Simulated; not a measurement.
# GeNH2 (doublet): correlated methods under varied settings at twist about Ge1–N2 = 43.6°

What do other methods and options give for GeNH2 (doublet) at this geometry, and how long do they take?

Program: an electronic-structure code, Gaussian basis. Level of theory: the settings change from run to run. These are calculated values, not measurements.

41 further runs of the same task are left out: 18 for a known fault of the program, 4 for a mislabelled method, 14 that didn't finish, 5 set aside as unsound or not needed.

**1. The system**

The geometry derives from a PBE0/def2-TZVP stationary point (not a proven minimum). One half is turned about the bond named; the halves are rigid. No spin-orbit coupling is included. The filled d shell of Ge may be among the frozen orbitals whatever the setting's name suggests; the logs give the count.

4 atoms, charge 0, spin multiplicity 2.

Atoms are counted from 1 here; the program's logs count them from 0.

Bond lengths: Ge1–N2 1.713 Å, Ge1–H3 1.581 Å, N2–H4 1.013 Å. Angles: N2–Ge1–H3 106.3°, Ge1–N2–H4 127.4°.

**2. HF/STO-3G**

in.yaml reads:

```yaml
crystal:
  periodic: [false, false, false]
  atoms:
    - {symbol: Ge, position_ang: [0.006315, -0.053080, 0.287324]}
    - {symbol: N, position_ang: [0.006315, 0.196668, -1.407157]}
    - {symbol: H, position_ang: [0.006315, 1.383100, 0.948239]}
    - {symbol: H, position_ang: [-0.549172, -0.290741, -2.100638]}
basis:
  gaussian: {orbitals: STO-3G}
magnetization: {spin_polarized: false, initial_magnetization: 1}
hamiltonian: {xc: hf}
scf: {lower_state_search: full}
output: {orbitals: {seedname: orbitals}}
```

Launch:

```bash
dft run in.yaml --threads 1 --pin off --events-out ev --progress --plain --max-ram 2393MiB
```

The log of the run:

```text
Functional definition: HF
  name "HF"
  cite "Fock, Z. Phys. 61, 126 (1930) doi:10.1007/BF01340294"
  parent pbe
  exchange = exact_x
  correlation = 0
270 factors; integrals over basis functions are off by at most 3.2e-5 eV
mean field evaluation 1: about -57318.7913 eV, gradient 2.4e1 eV
mean field evaluation 2: about -57318.8179 eV, gradient 2.4e1 eV
mean field evaluation 4: about -57321.7530 eV, gradient 3.7e0 eV
mean field evaluation 8: about -57322.4552 eV, gradient 3.1e-1 eV
mean field evaluation 16: about -57321.8142 eV, gradient 1.9e0 eV
mean field evaluation 32: about -57321.0605 eV, gradient 2.1e-1 eV
mean field evaluation 64: about -57321.3658 eV, gradient 3.9e0 eV
mean field evaluation 96: about -57322.4153 eV, gradient 3.9e-1 eV
mean field evaluation 128: about -57322.4349 eV, gradient 2.5e-1 eV
mean field evaluation 160: about -57322.4602 eV, gradient 8.0e-2 eV
mean field -57322.46019444 eV, -2106.5615575865 hartree, gradient 4.0e-5 eV, S^2 0.750000; 5 other end points of the search recorded, 0 dependent functions left out
reference -57322.46019444 eV, -2106.5615575865 hartree; 21, 20 occupied and 4, 5 virtual orbitals, 270 factors
Total energy: -57322.46019444 eV, -2106.5615575865 hartree
```

Run time: 0.42 s. Hardware: 1 thread of Intel Xeon Platinum 8488C, shared host.

**3. MRCISD+Q(3,2)/STO-3G**

in.yaml, as its differences from that of step 2:

```diff
@@ -10,4 +10,3 @@
 magnetization: {spin_polarized: false, initial_magnetization: 1}
-hamiltonian: {xc: hf}
-scf: {lower_state_search: full}
-output: {orbitals: {seedname: orbitals}}
+correlation: {method: fic_mrcisd_q, electrons: outside_noble_gas, active_space: {window: {electrons: 3, orbitals: 2}, states: [{multiplicity: 2, weights: [0.5, 1]}], root: 0}}
+scf: {lower_state_search: off}
```

Launched as before.

The log of the run:

```text
Functional definition: HF
  name "HF"
  cite "Fock, Z. Phys. 61, 126 (1930) doi:10.1007/BF01340294"
  parent pbe
  exchange = exact_x
  correlation = 0
these checks for a lower state are left out or cut short: stability, starts, cluster_reference, orbital_swaps, neighbouring_geometries, increment
340 factors; integrals over basis functions are off by at most 4.2e-8 eV
mean field evaluation 1: about -57318.7881 eV, gradient 2.4e1 eV
mean field evaluation 2: about -57318.8188 eV, gradient 2.4e1 eV
mean field evaluation 4: about -57321.7537 eV, gradient 3.7e0 eV
mean field evaluation 8: about -57322.4556 eV, gradient 3.1e-1 eV
mean field evaluation 16: about -57322.4603 eV, gradient 2.1e-6 eV
mean field -57322.46031615 eV, -2106.5615620595 hartree, gradient 2.1e-6 eV, S^2 0.750000; 0 other end points of the search recorded, 0 dependent functions left out
reference -57322.46031615 eV, -2106.5615620595 hartree; 21, 20 occupied and 4, 5 virtual orbitals, 340 factors
state -57322.35265862 eV, -2106.5576057182 hartree
state -57321.03234294 eV, -2106.5090850118 hartree
contracted CI cycle   1: correlation 0.00000000 eV, 0.0000000000 hartree, residual 9.77e0 eV
contracted CI cycle   2: correlation -2.28053347 eV, -0.0838080591 hartree, residual 2.66e0 eV
contracted CI cycle   3: correlation -2.60135316 eV, -0.0955979654 hartree, residual 1.33e0 eV
contracted CI cycle   4: correlation -2.70402649 eV, -0.0993711408 hartree, residual 7.46e-1 eV
contracted CI cycle   5: correlation -2.72793797 eV, -0.1002498712 hartree, residual 3.04e-1 eV
contracted CI cycle   6: correlation -2.73175543 eV, -0.1003901603 hartree, residual 1.41e-1 eV
contracted CI cycle   7: correlation -2.73253090 eV, -0.1004186585 hartree, residual 5.19e-2 eV
contracted CI cycle   8: correlation -2.73263293 eV, -0.1004224080 hartree, residual 1.93e-2 eV
contracted CI cycle   9: correlation -2.73264830 eV, -0.1004229729 hartree, residual 8.06e-3 eV
contracted CI cycle  10: correlation -2.73265134 eV, -0.1004230846 hartree, residual 4.08e-3 eV
contracted CI cycle  11: correlation -2.73265220 eV, -0.1004231159 hartree, residual 1.79e-3 eV
contracted CI cycle  12: correlation -2.73265232 eV, -0.1004231205 hartree, residual 6.46e-4 eV
state -57322.35265862 eV, -2106.5576057182 hartree; corrected -57325.63395771 eV, -2106.6781912356 hartree
contracted CI cycle   1: correlation 0.00000000 eV, 0.0000000000 hartree, residual 9.14e0 eV
contracted CI cycle   2: correlation -1.95795073 eV, -0.0719533621 hartree, residual 2.07e0 eV
contracted CI cycle   3: correlation -2.11246299 eV, -0.0776315830 hartree, residual 8.51e-1 eV
contracted CI cycle   4: correlation -2.15482270 eV, -0.0791882736 hartree, residual 5.82e-1 eV
contracted CI cycle   5: correlation -2.18199425 eV, -0.0801868097 hartree, residual 5.00e-1 eV
contracted CI cycle   6: correlation -2.19559439 eV, -0.0806866055 hartree, residual 2.76e-1 eV
contracted CI cycle   7: correlation -2.19923267 eV, -0.0808203099 hartree, residual 1.40e-1 eV
contracted CI cycle   8: correlation -2.20018389 eV, -0.0808552666 hartree, residual 7.63e-2 eV
contracted CI cycle   9: correlation -2.20043827 eV, -0.0808646150 hartree, residual 3.01e-2 eV
contracted CI cycle  10: correlation -2.20047772 eV, -0.0808660645 hartree, residual 1.47e-2 eV
contracted CI cycle  11: correlation -2.20049046 eV, -0.0808665329 hartree, residual 9.25e-3 eV
contracted CI cycle  12: correlation -2.20049541 eV, -0.0808667148 hartree, residual 5.78e-3 eV
contracted CI cycle  13: correlation -2.20049686 eV, -0.0808667679 hartree, residual 2.77e-3 eV
contracted CI cycle  14: correlation -2.20049720 eV, -0.0808667805 hartree, residual 1.27e-3 eV
state -57321.03234294 eV, -2106.5090850118 hartree; corrected -57323.56673081 eV, -2106.6022220481 hartree
Total energy: -57325.63395771 eV, -2106.6781912356 hartree
Checks for a lower state left out: stability, starts, cluster_reference, orbital_swaps, neighbouring_geometries, increment
```

It took 0.36 s on 1 thread of Intel Xeon Platinum 8488C, shared host.

From the report: 2 determinants; active occupations (of the averaged states) 1.67, 1.33.

**4. MP2 on ROHF/cc-pVDZ**

in.yaml reads:

```yaml
crystal:
  periodic: [false, false, false]
  atoms:
    - {symbol: Ge, position_ang: [0.006315, -0.053080, 0.287324]}
    - {symbol: N, position_ang: [0.006315, 0.196668, -1.407157]}
    - {symbol: H, position_ang: [0.006315, 1.383100, 0.948239]}
    - {symbol: H, position_ang: [-0.549172, -0.290741, -2.100638]}
basis:
  gaussian: {orbitals: cc-pVDZ}
magnetization: {spin_polarized: false, initial_magnetization: 1}
correlation: {method: mp2, electrons: outside_noble_gas}
accuracy: high
scf: {lower_state_search: off}
output: {forces: true}
```

Launched as before.

The log of the run:

```text
Functional definition: HF
  name "HF"
  cite "Fock, Z. Phys. 61, 126 (1930) doi:10.1007/BF01340294"
  parent pbe
  exchange = exact_x
  correlation = 0
these checks for a lower state are left out or cut short: starts, cluster_reference, orbital_swaps, neighbouring_geometries, increment
1076 factors; integrals over basis functions are off by at most 4.4e-9 eV
mean field evaluation 1: about -57979.2215 eV, gradient 3.7e1 eV
mean field evaluation 2: about -57979.2309 eV, gradient 3.7e1 eV
mean field evaluation 4: about -57983.2469 eV, gradient 3.5e0 eV
mean field evaluation 8: about -57983.3831 eV, gradient 2.4e0 eV
mean field evaluation 16: about -57983.7898 eV, gradient 3.9e-4 eV
mean field -57983.78975085 eV, -2130.8649705196 hartree, gradient 1.7e-8 eV, S^2 0.750000; 0 other end points of the search recorded, 0 dependent functions left out
15 core orbitals not correlated: weight in the atoms' cores, before any rotation towards them, 0.996 or more for the frozen orbitals, at most 0.005 for the correlated occupied ones
reference -57983.78975085 eV, -2130.8649705196 hartree; 6, 5 occupied and 30, 31 virtual orbitals, 1076 factors
second order -6.08979020 eV of doubles, -0.10078260 eV of singles
the calculation of the forces begins
Total energy: -57989.98032366 eV, -2131.0924698741 hartree
Atom 0 at     0.006315    -0.053080     0.287324 Å, force    -0.022793    -0.363086     1.370676 eV/Å
Atom 1 at     0.006315     0.196668    -1.407157 Å, force    -0.180350     0.602647    -0.689213 eV/Å
Atom 2 at     0.006315     1.383100     0.948239 Å, force     0.157483     0.066981    -0.140230 eV/Å
Atom 3 at    -0.549172    -0.290741    -2.100638 Å, force     0.045660    -0.306542    -0.541234 eV/Å
Dipole moment:    -0.199627    -0.084577     0.030517 e Å
Checks for a lower state left out: starts, cluster_reference, orbital_swaps, neighbouring_geometries, increment
```

It took 3.1 s on 1 thread of Intel Xeon Platinum 8488C, shared host.

**5. NEVPT2(3,3)/6-31G**

in.yaml, as its differences from that of step 4:

```diff
@@ -8,7 +8,5 @@
 basis:
-  gaussian: {orbitals: cc-pVDZ}
+  gaussian: {orbitals: 6-31G}
 magnetization: {spin_polarized: false, initial_magnetization: 1}
-correlation: {method: mp2, electrons: outside_noble_gas}
-accuracy: high
-scf: {lower_state_search: off}
+correlation: {method: sc_nevpt2, electrons: outside_noble_gas, active_space: {window: {electrons: 3, orbitals: 3}}}
 output: {forces: true}
```

Launched as before.

The log of the run:

```text
Functional definition: HF
  name "HF"
  cite "Fock, Z. Phys. 61, 126 (1930) doi:10.1007/BF01340294"
  parent pbe
  exchange = exact_x
  correlation = 0
449 factors; integrals over basis functions are off by at most 4.9e-4 eV
mean field evaluation 1: about -57969.9643 eV, gradient 3.8e1 eV
mean field evaluation 2: about -57969.9674 eV, gradient 3.8e1 eV
mean field evaluation 4: about -57974.1121 eV, gradient 3.3e0 eV
mean field evaluation 8: about -57974.5717 eV, gradient 2.3e0 eV
mean field evaluation 16: about -57974.7019 eV, gradient 1.1e-2 eV
mean field evaluation 32: about -57974.5601 eV, gradient 1.7e0 eV
mean field -57974.70192164 eV, -2130.5309989560 hartree, gradient 2.1e-6 eV, S^2 0.750000; 6 other end points of the search recorded, 0 dependent functions left out
reference -57974.70192164 eV, -2130.5309989560 hartree; 21, 20 occupied and 21, 22 virtual orbitals, 449 factors
state -57975.21153927 eV, -2130.5497270583 hartree
state -57975.21153927 eV, -2130.5497270583 hartree; corrected -57978.59242252 eV, -2130.6739722263 hartree
state -57975.14823571 eV, -2130.5474006955 hartree
state -57975.14823571 eV, -2130.5474006955 hartree; corrected -57978.67099524 eV, -2130.6768597205 hartree
state -57975.14823571 eV, -2130.5474006955 hartree; corrected -57978.67099524 eV, -2130.6768597205 hartree
state -57975.05260113 eV, -2130.5438861895 hartree
state -57975.05260113 eV, -2130.5438861895 hartree; corrected -57978.84734132 eV, -2130.6833403193 hartree
state -57975.05260113 eV, -2130.5438861895 hartree; corrected -57978.84734132 eV, -2130.6833403193 hartree
the orbitals are reached from a further start. From the first start the search ends at -57975.14822251 eV, -2130.5474002103 hartree
the calculation of the forces begins
WARN: the results are in doubt because another end's mean lies 0.159 eV lower, and its corrected mean 0.255 eV higher
Total energy: -57978.84734132 eV, -2130.6833403193 hartree
Atom 0 at     0.006315    -0.053080     0.287324 Å, force    -0.141101     0.006138     0.582481 eV/Å
Atom 1 at     0.006315     0.196668    -1.407157 Å, force    -0.722780     0.493379    -0.066082 eV/Å
Atom 2 at     0.006315     1.383100     0.948239 Å, force     0.399853     0.010785     0.169347 eV/Å
Atom 3 at    -0.549172    -0.290741    -2.100638 Å, force     0.464029    -0.510302    -0.685746 eV/Å
Dipole moment:    -0.198797    -0.165003     0.119051 e Å
In doubt: another end's mean lies 0.159 eV lower, and its corrected mean 0.255 eV higher
```

Run time: 2.9 s. Hardware: 1 thread of Intel Xeon Platinum 8488C, shared host.

From the report: 9 determinants; active occupations 1.91, 1.00, 0.09. The program marks this result as in doubt; its last lines say why.

[end of part 1 of 2]
